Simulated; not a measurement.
# BaAs2Rh2: varying the input

Aim: change settings of a sound input for BaAs2Rh2 at random, sound and unsound, see how each run ends, and step back from each failure until it runs.

Method: DFT PBE, scalar-relativistic, plane waves, PAW for the reference; the trials change it, as their inputs show.

## Step 1: The starting structure

The structure is tetragonal, space group I4/mmm (No. 139). Conventional cell: a = 4.061 Å, b = 4.061 Å, c = 13.060 Å, α = 90.00°, β = 90.00°, γ = 90.00°. Around Ba (site symmetry 4/mmm) lie 8 As at 3.44 Å and 8 Rh at 3.85 Å. As (site symmetry 4mm) is surrounded by 4 Rh at 2.45 Å and 4 Ba at 3.44 Å. Around Rh (site symmetry -4m2) lie 4 As at 2.45 Å.

Coordinates:

```xyz
5
Lattice="-2.0306 2.0306 6.5302 2.0306 -2.0306 6.5302 2.0306 2.0306 -6.5302" Properties=species:S:1:pos:R:3 pbc="T T T"
Ba    0.0000    0.0000    0.0000
As    0.0000    0.0000    4.6333
As    0.0000    0.0000    8.4270
Rh    0.0000    2.0306    3.2651
Rh    2.0306    0.0000    3.2651
```

The structure comes from the Materials Project (structure only); it is used as listed.

## Step 2: The reference input

File input.yaml:

```yaml
crystal:
  lattice:
    - [-2.0306114045, 2.0306114045, 6.530150366]
    - [2.0306114045, -2.0306114045, 6.530150366]
    - [2.0306114045, 2.0306114045, -6.530150366]
  atoms:
    - { symbol: Ba, position: [0.0, 0.0, 0.0] }
    - { symbol: As, position: [0.35475917, 0.35475917, 0.0] }
    - { symbol: As, position: [0.64524083, 0.64524083, 0.0] }
    - { symbol: Rh, position: [0.75, 0.25, 0.5] }
    - { symbol: Rh, position: [0.25, 0.75, 0.5] }
basis:
  ecutwfc: 420
kpoints:
  mp_grid: { grid: [6, 6, 6] }
hamiltonian:
  xc: pbe
scf:
  occupations: { method: gaussian, width: 0.1 }
output:
  forces: true
  stress: true
  eigenvalues: true
```

It was run beforehand and gave: -5694.3409 eV/atom at zero smearing, pressure 1.46 GPa, largest force 0.390 eV/Å, no gap on the mesh, in 8 SCF cycles and 19 s.

Settings here are deliberately varied, not converged. Energies are extrapolated to zero smearing. Many trials also carry a cap on SCF cycles, which stays when other changes are undone.

## Step 3: Trial 1

File input.yaml:

```yaml
crystal:
  lattice:
    - [-2.0306114045, 2.0306114045, 6.530150366]
    - [2.0306114045, -2.0306114045, 6.530150366]
    - [2.0306114045, 2.0306114045, -6.530150366]
  atoms:
    - { symbol: Ba, position: [0.609, 0.394, 0.528] }
    - { symbol: As, position: [0.96375917, 0.74875917, 0.528] }
    - { symbol: As, position: [1.25424083, 1.03924083, 0.528] }
    - { symbol: Rh, position: [1.359, 0.644, 1.028] }
    - { symbol: Rh, position: [0.859, 1.144, 1.028] }
basis:
  ecutwfc: 420
  ecutrho_ratio: 6
kpoints:
  mp_grid: { kspacing: 0.64 }
hamiltonian:
  xc: pbe
scf:
  occupations: { method: cold, width: "0.02 Ry" }
  mixing: { beta: 0.35, ndim: 20, q_tf: 0.63 }
  max_iter: 30
  convergence: { dr2_threshold: "1e-6 eV" }
output:
  forces: true
  stress: true
  eigenvalues: true
```

The run is started by

```console
$ dft run input.yaml --threads 1 --pin off --max-ram 1331MiB --backend cpu --events-out ev --progress --plain --runs-dir out
```

The program printed:

```text
Warning: scf.convergence.dr2_threshold = 1e-6 eV is looser than this run's default, which is 1e-7 eV or tighter. The error in the forces grows as the threshold's square root, so leave the key out unless less accurate forces are enough
Warning: output.stress: scf.convergence.dr2_threshold = 1e-6 eV is looser than the 5e-10 eV advised for a printed stress (1e-10 eV for each atom of the cell: 5). What an SCF threshold leaves in a stress goes as its square root, and in the free energy as the threshold itself, and one threshold admits the most on a small cell: of the crystals measured, under no hybrid functional and no lock of the moments, on runs that ended without the residual-converged pass, on stresses that held no estimate of that error, the worst erred by over 100 MPa in a component at 1e-7 eV an atom and by under 5 at 1e-10. Set scf.convergence.dr2_threshold to 5e-10 eV or tighter. The threshold is an SCF's pass mark: one that does not reach it within its budget of iterations ends unconverged, or closes short of it on a stop that the run arms, and scf.convergence.dr2_threshold's page says what that costs each kind of run
Warning: RAYON_NUM_THREADS=1 ignored (pool sized by the plan → 1); use --threads N
basis.fft_grid_basis auto: the FFT boxes are laid along the combinations [[1, 0, 1], [0, 1, 1], [0, 0, 1]] of the cell's own vectors, 4.061, 4.061 and 7.134 Å long. The dense box has 36×36×60 points. Along the cell's own vectors, as sized, it would have 60×60×60, 2.78 times as many. Of the 16 symmetry operations that the crystal satisfies within crystal.symmetry.tolerance (time reversal apart; of a slab, those that keep its plane) the dense box along the cell's own vectors carries 16, and the one as laid loses 12 of those. basis.fft_grid_basis: typed keeps the cell's own vectors: state it where this run's energies or levels are differenced outside the engine with another run's, or held beside a run that keeps those vectors.
Engine: dft, aarch64-unknown-linux-gnu
Pseudopotentials: kind: paw
Pseudopotential: Ba, paw, valence charge 10, recommended cutoff 420 eV (normal), Ba.paw
Pseudopotential: As, paw, valence charge 15, recommended cutoff 420 eV (normal), As.paw
Pseudopotential: Rh, paw, valence charge 17, recommended cutoff 420 eV (normal), Rh.paw
Functional definition: PBE
  parameter kappa = 0.804
  parameter beta = 0.06672455060314922
  exchange = pbe_x(kappa = kappa, mu = beta*pi^2/3)
  correlation = pbe_c(beta = beta)
Crystal: 5 atoms, lattice volume = 107.705 Å³
Basis set: ecut = 420 eV, 2121 PW (Γ), FFT grids on a1+a3, a2+a3, a3, exchange–correlation on 72×72×120 points (8 copies of the dense FFT grid, shifted against one another)
Bands: 45, of which v1, the nominal top of the filled ones, is band 37 counted from 1 (36 counted from 0)
Symmetry: 16 space group operations
Space group: I4/mmm (ITA 139), of the structure as read, at distance tolerance 4.8e-5 Å
k-points: 13 of 64
Non-local potential: Ba, projectors of the file, l = 0: 3, l = 1: 2, l = 2: 2, l = 3: 2
Non-local potential: As, projectors of the file, l = 0: 2, l = 1: 2, l = 2: 3, l = 3: 1
Non-local potential: Rh, projectors of the file, l = 0: 3, l = 1: 2, l = 2: 2, l = 3: 1
PAW form: soft (Blöchl's): semilocal exchange-correlation on the pseudo side does not see the compensation charge
PAW one-centre angular grid: Ba, 194 points (default); XC on 64 Gauss nodes
PAW one-centre angular grid: As, 590 points (default); XC on 64 Gauss nodes
PAW one-centre angular grid: Rh, 590 points (default); XC on 64 Gauss nodes
Initial density: superposition of atomic densities (neutral atoms: chi_scale 0, normalization atom), corrected by the library's trained network
Initial wavefunctions: pseudopotential atomic-orbital guess
Functional: x = pbe(κ = 0.804, μ = 0.2195149727645171), c = pbe(β = 0.06672455060314922)
SCF iter   1: F=—  HF=-28471.705834 eV  |F-HF|=—  |Δ(HF+E_count)|=         —  Δρ=2.42e-3  dr2=8.57e-3  ethr=1.77e-3  ⟨swp⟩=8.1  Hψ=2355  notcnv=0
preconditioner: auto → none  [metal: Δε(μ)=0.121 eV  Ē_g=8.592 eV  σ=0.272 eV  W_gap=0.26  n_scr=0 (ndim 20)  ℏωp=21.5 eV  f_vac=0.000  D(μ)=3.86/eV (n_scr^D=32)]
SCF iter   2: F=—  HF=-28471.706493 eV  |F-HF|=—  |Δ(HF+E_count)|=   6.59e-4  S|Δr|=    0.00e0  Δρ=1.74e-3  dr2=6.75e-3  ethr=1.16e-5  ⟨swp⟩=2.3  Hψ=1161  notcnv=0
SCF iter   3: F=—  HF=-28471.706551 eV  |F-HF|=—  |Δ(HF+E_count)|=   5.85e-5  S|Δr|=    0.00e0  Δρ=1.98e-3  dr2=6.63e-3  ethr=9.12e-6  ⟨swp⟩=2.0  Hψ=730  notcnv=0
SCF iter   4: F=—  HF=-28471.705963 eV  |F-HF|=—  |Δ(HF+E_count)|=   5.88e-4  S|Δr|=    0.00e0  Δρ=8.93e-4  dr2=4.73e-4  ethr=8.96e-6  ⟨swp⟩=1.5  Hψ=574  notcnv=0
SCF iter   5: F=—  HF=-28471.706104 eV  |F-HF|=—  |Δ(HF+E_count)|=   1.41e-4  S|Δr|=    0.00e0  Δρ=2.07e-4  dr2=2.63e-5  ethr=6.39e-7  ⟨swp⟩=2.0  Hψ=947  notcnv=0
SCF iter   6: F=—  HF=-28471.706121 eV  |F-HF|=—  |Δ(HF+E_count)|=   1.70e-5  S|Δr|=    0.00e0  Δρ=3.64e-5  dr2=1.83e-6  ethr=3.55e-8  ⟨swp⟩=2.0  Hψ=945  notcnv=0
SCF iter   7: F=-28471.706122 eV  HF=-28471.706122 eV  |F-HF|=1.21e-7  |Δ(HF+E_count)|=   5.82e-7  S|Δr|=    0.00e0  Δρ=9.66e-6  dr2=1.55e-7  ethr=1.35e-9  ⟨swp⟩=11.2  Hψ=2883  notcnv=0
SCF 1 converged in 7 iterations: F = -28471.706122 eV  dr2 = 1.55e-7
SCF converged after 7 iterations
Stability not checked: this state was not tested for a lower state beside it, because cold or Methfessel-Paxton smearing, or corrected tetrahedra, fill the levels in a way that the test cannot read (fill_not_monotonic; see scf.lower_state_search)
Free energy (F): -28471.706122 eV
Harris-Foulkes:  -28471.706122 eV  (|F-HF|=1.21e-7)
Internal energy: -28471.675224 eV  (E = F + TS)
E sigma→0 (E₀):  -28471.695822 eV
Entropy (-TS):   -0.030898 eV (-6.180 meV/atom)
Fermi energy:    13.832133 eV
--- Per-component energies (eV) ---
  E_band       = -841.345364
  E_kinetic    = 1528.135376
  E_local      = -10345.045379  (includes V_loc(G=0)·N_el)
  E_nonlocal   = -570.645887
  E_hartree    = 4760.486835
  E_xc         = -772.611807
  E_vxc        = -854.554439  (∫ρ·V_xc dr)
  E_paw        = -16074.025686  (= ΣΔE_a)
  E_vpaw       = -120.245800  (= ΣTr[D̂ρ^β])
  E_aug_tail   = 0.000406  (compensation charges beyond the density's cutoff)
  E_ewald      = -6997.969081
  E_smearing   = -0.030898  (= −TS)
  E_closure    = -0.000000  (closes the sum)
  Σ components = -28471.706122   (vs F -28471.706122, Δ=0.00e0)
--- Forces (eV/Å), atoms counted from 1 ---
  atom   1  Ba    -0.00000000     0.00000000     0.00000000
  atom   2  As     0.00000000     0.00000000     0.29128564
  atom   3  As    -0.00000000     0.00000000    -0.29128564
  atom   4  Rh    -0.00000000     0.00000000     0.00000000
  atom   5  Rh     0.00000000     0.00000000     0.00000000
  max |Σ_I F_I| component: 1.11e-16 eV/Å
--- Stress (GPa, compression-positive) ---
        1.804009      -0.000000       0.000000
       -0.000000       1.804009      -0.000000
       -0.000000      -0.000000       1.002338
  P = ⅓ Tr σ = 1.5368 GPa (15.368 kbar)
--- Band table (eV; the first three rows and the last of 13) ---
  k-point 0: bands = ["-64.9938", "-64.9604", "-33.0479", "-33.0479", "-32.8608", "-32.8608", "-32.8441", "-32.8011", "-22.1665", "-22.1622", "-22.1583", "-22.1583", "-22.1574", "-22.1564", "-22.1563", "-22.1563", "-22.1441", "-22.1424", "-14.4056", "0.1012", "0.5552", "0.5552", "1.3103", "2.6785", "7.8552", "8.8056", "8.8179", "8.8179", "9.2028", "10.4980", "10.4980", "11.6802", "11.6887", "12.5662", "12.9959", "12.9959", "13.7299", "14.0658", "15.7913", "15.7916", "16.0633", "16.0633", "17.4919", "18.5567", "18.5805"]
  k-point 1: bands = ["-64.9853", "-64.9686", "-33.0603", "-32.9674", "-32.9458", "-32.8516", "-32.8327", "-32.8112", "-22.1652", "-22.1628", "-22.1599", "-22.1586", "-22.1583", "-22.1578", "-22.1571", "-22.1564", "-22.1437", "-22.1422", "-14.3567", "0.0563", "0.2730", "0.3440", "2.1305", "2.5435", "7.9994", "9.0022", "9.0690", "9.3837", "9.4667", "10.0390", "10.4009", "11.1553", "11.4634", "11.8036", "11.9541", "11.9662", "13.9354", "14.0606", "14.4346", "15.2544", "16.7788", "17.1536", "17.3455", "18.1916", "18.3087"]
  k-point 2: bands = ["-64.9769", "-64.9769", "-33.0726", "-33.0726", "-32.8423", "-32.8423", "-32.8214", "-32.8213", "-22.1633", "-22.1633", "-22.1614", "-22.1611", "-22.1590", "-22.1587", "-22.1570", "-22.1569", "-22.1433", "-22.1422", "-14.3091", "0.0023", "0.0119", "0.5123", "2.3628", "2.5794", "7.8227", "8.0777", "9.7738", "9.8123", "10.0664", "10.2948", "10.5196", "10.8065", "10.8237", "11.9221", "11.9768", "12.0944", "12.0954", "12.5659", "14.0542", "14.2360", "17.1182", "17.9039", "18.5825", "18.9969", "19.3095"]
  k-point 12: bands = ["-64.9938", "-64.9604", "-33.0479", "-33.0479", "-32.8608", "-32.8608", "-32.8441", "-32.8011", "-22.1666", "-22.1622", "-22.1580", "-22.1580", "-22.1574", "-22.1566", "-22.1566", "-22.1564", "-22.1435", "-22.1429", "-14.4051", "-0.1120", "0.5577", "0.5577", "2.0721", "2.1380", "7.9429", "8.6522", "8.7151", "8.7151", "9.2037", "10.5524", "10.5524", "11.4922", "12.5687", "12.6894", "13.0884", "13.3055", "13.3055", "13.7299", "14.6884", "15.8559", "15.8559", "17.2486", "18.0462", "18.1625", "18.4831"]
```

Run time: 10 s. Hardware: 1 thread of Arm Neoverse N1, shared host; peak memory 0.42 GiB.

The run converges in 7 SCF iterations on 13 irreducible k-points: energy 1.70 meV per atom above the reference, pressure 1.54 GPa, largest force 0.291 eV/Å, no gap on the mesh. It warns that the SCF threshold is loose for the forces; that the typed SCF threshold is loose for the stress.

## Step 4: Trial 2

input.yaml: that of step 2 with these lines changed.

```diff
@@ -12,3 +12,3 @@
 basis:
-  ecutwfc: 420
+  ecutwfc: 340
 kpoints:
@@ -16,3 +16,3 @@
 hamiltonian:
-  xc: pbe
+  xc: revpbe
 scf:
```

The run is started by

```console
$ dft run input.yaml --threads 1 --pin off --max-ram 1331MiB --backend cpu --events-out ev --progress --plain --runs-dir out
```

The program printed (excerpt; [...] marks lines left out):

```text
Warning: basis.ecutwfc = 340 eV is below the records' recommended 420 eV, and the density's cutoff is lower with it unless basis.ecutrho_ratio is high enough to keep the records' density cutoff: compare with a run at a higher cutoff
Warning: RAYON_NUM_THREADS=1 ignored (pool sized by the plan → 1); use --threads N
[...]
Pseudopotentials: kind: paw
Pseudopotential: Ba, paw, valence charge 10, recommended cutoff 420 eV (normal), Ba.paw
Pseudopotential: As, paw, valence charge 15, recommended cutoff 420 eV (normal), As.paw
Pseudopotential: Rh, paw, valence charge 17, recommended cutoff 420 eV (normal), Rh.paw
Functional definition: revPBE
[...]
Crystal: 5 atoms, lattice volume = 107.705 Å³
Basis set: ecut = 340 eV, 1543 PW (Γ), FFT grids on a1+a3, a2+a3, a3, exchange–correlation on 50×50×90 points (8 copies of the dense FFT grid, shifted against one another)
Bands: 45, of which v1, the nominal top of the filled ones, is band 37 counted from 1 (36 counted from 0)
Symmetry: 16 space group operations
Space group: I4/mmm (ITA 139), of the structure as read, at distance tolerance 4.8e-5 Å
k-points: 30 of 216
[...]
SCF iter   1: F=—  HF=-28497.414243 eV  |F-HF|=—  |Δ(HF+E_count)|=         —  Δρ=2.72e-3  dr2=8.15e-3  ethr=1.77e-3  ⟨swp⟩=8.2  Hψ=5602  notcnv=0  defer=3
[...]
SCF iter   9: F=-28497.416865 eV  HF=-28497.416865 eV  |F-HF|=1.78e-8  |Δ(HF+E_count)|=   2.77e-8  Δρ=2.35e-6  dr2=2.24e-8  ethr=1.35e-10  ⟨swp⟩=8.7  Hψ=5462  notcnv=0
[...]
SCF converged after 9 iterations
Free energy (F): -28497.416865 eV
[...]
E sigma→0 (E₀):  -28497.410949 eV
Entropy (-TS):   -0.011831 eV (-2.366 meV/atom)
Fermi energy:    13.997592 eV
[...]
--- Forces (eV/Å), atoms counted from 1 ---
  atom   1  Ba    -0.00000000     0.00000000    -0.00000000
  atom   2  As     0.00000000     0.00000000     0.49545382
  atom   3  As     0.00000000     0.00000000    -0.49545382
  atom   4  Rh     0.00000000    -0.00000000     0.00000000
  atom   5  Rh    -0.00000000    -0.00000000     0.00000000
[...]
--- Stress (GPa, compression-positive) ---
        3.563772       0.000000       0.000000
        0.000000       3.563772      -0.000000
        0.000000       0.000000       2.791259
  P = ⅓ Tr σ = 3.3063 GPa (33.063 kbar)
--- Band table (eV; the first three rows and the last of 30) ---
[...]
```

Wall time 13 s (1 thread of Arm Neoverse N1, shared host); peak memory 0.4 GiB.

The run converges in 9 SCF iterations on 30 irreducible k-points: pressure 3.31 GPa, largest force 0.495 eV/Å, no gap on the mesh. It warns that the cutoff lies under the recommended one. Forces of this functional on these PAW sets can be off by 10 %.

## Step 5: Trial 3

input.yaml: that of step 2 with these lines changed.

```diff
@@ -12,5 +12,7 @@
 basis:
-  ecutwfc: 420
+  ecutwfc: "38 Ry"
+  ecutrho_ratio: 5
 kpoints:
-  mp_grid: { grid: [6, 6, 6] }
+  mp_grid: { grid: [3, 1, 2] }
+  band_path: { path: [[0, 0, 0], [0.5, 0, 0], [0.5, 0.5, 0.5]], npoints: 4 }
 hamiltonian:
@@ -19,2 +21,3 @@
   occupations: { method: gaussian, width: 0.1 }
+  lower_state_search: "off"
 output:
```

The run is started by

```console
$ dft run input.yaml --threads 1 --pin off --max-ram 1331MiB --backend cpu --events-out ev --progress --plain --runs-dir out
```

The program printed (excerpt; [...] marks lines left out):

```text
Warning: crystal.symmetry: narrowed to the stabiliser of the k-point mesh — unitary ops 16 → 2; excluded 14 operations that carry a point of the 3×1×2 mesh (shift [0, 0, 0]) off the mesh (the run samples exactly the mesh kpoints.mp_grid names, as under crystal.symmetry.detect: false, and [...]
Warning: RAYON_NUM_THREADS=1 ignored (pool sized by the plan → 1); use --threads N
[...]
Pseudopotentials: kind: paw
Pseudopotential: Ba, paw, valence charge 10, recommended cutoff 420 eV (normal), Ba.paw
Pseudopotential: As, paw, valence charge 15, recommended cutoff 420 eV (normal), As.paw
Pseudopotential: Rh, paw, valence charge 17, recommended cutoff 420 eV (normal), Rh.paw
Functional definition: PBE
[...]
Crystal: 5 atoms, lattice volume = 107.705 Å³
Basis set: ecut = 517.016338673772 eV, 2857 PW (Γ), FFT grids on a1+a3, a2+a3, a3, exchange–correlation on 72×72×120 points (8 copies of the dense FFT grid, shifted against one another)
Bands: 45, of which v1, the nominal top of the filled ones, is band 37 counted from 1 (36 counted from 0)
Symmetry: 2 space group operations
k-points: 4 of 6
[...]
SCF iter   1: F=—  HF=-28472.050496 eV  |F-HF|=—  |Δ(HF+E_count)|=         —  Δρ=8.02e-3  dr2=6.54e-2  ethr=1.77e-3  ⟨swp⟩=10.2  Hψ=804  notcnv=0
[...]
SCF iter  10: F=-28472.037151 eV  HF=-28472.037151 eV  |F-HF|=1.86e-9  |Δ(HF+E_count)|=   9.80e-9  Δρ=4.19e-6  dr2=7.67e-9  ethr=1.35e-10  ⟨swp⟩=10.2  Hψ=787  notcnv=0
[...]
NSCF: frozen V_eff on 9 k-points
SCF converged after 10 iterations
Free energy (F): -28472.037151 eV
[...]
E sigma→0 (E₀):  -28472.024639 eV
Entropy (-TS):   -0.025024 eV (-5.005 meV/atom)
Fermi energy:    13.755542 eV
[...]
--- Forces (eV/Å), atoms counted from 1 ---
  atom   1  Ba     0.00000000     0.00000000     0.00000000
  atom   2  As    -0.27869388    -0.03583060    -0.05916511
  atom   3  As     0.27869388     0.03583060     0.05916511
  atom   4  Rh     0.22046962    -0.02921559    -0.46764077
  atom   5  Rh    -0.22046962     0.02921559     0.46764077
[...]
--- Stress (GPa, compression-positive) ---
       -0.024435      -0.981852      -0.374069
       -0.981851       3.310332       0.340398
       -0.374069       0.340399      -2.355882
  P = ⅓ Tr σ = 0.3100 GPa (3.100 kbar)
--- Band table (eV) ---
[...]
```

It took 8.1 s on 1 thread of Arm Neoverse N1, shared host; peak memory 0.4 GiB.

The run converges in 10 SCF iterations on 4 irreducible k-points: energy 64.1 meV per atom below the reference, pressure 0.31 GPa, largest force 0.518 eV/Å, no gap on the mesh. It warns that the mesh lowers the symmetry.

## Step 6: Trial 4

input.yaml: that of step 2 with these lines changed.

```diff
@@ -12,9 +12,10 @@
 basis:
-  ecutwfc: 420
+  ecutwfc: "26 Ry"
 kpoints:
-  mp_grid: { grid: [6, 6, 6] }
+  mp_grid: { grid: [4, 4] }
 hamiltonian:
-  xc: pbe
+  xc: lda
 scf:
   occupations: { method: gaussian, width: 0.1 }
+  max_iter: 79
 output:
```

The run is started by

```console
$ dft run input.yaml --threads 1 --pin off --max-ram 1331MiB --backend cpu --events-out ev --progress --plain --runs-dir out
```

The program printed:

```text
Error: YAML parse error: error: line 15 column 14: invalid length 2, expected an array of length 3
  --> <input>:15:14
   |
13 |   ecutwfc: "26 Ry"
14 | kpoints:
15 |   mp_grid: { grid: [4, 4] }
   |              ^ invalid length 2, expected an array of length 3
16 | hamiltonian:
17 |   xc: lda
   |
```

Run time: 0.02 s. Hardware: 1 thread of Arm Neoverse N1, shared host; peak memory 0.05 GiB.

The program refuses the input.

(Continued in part 2 of 2.)
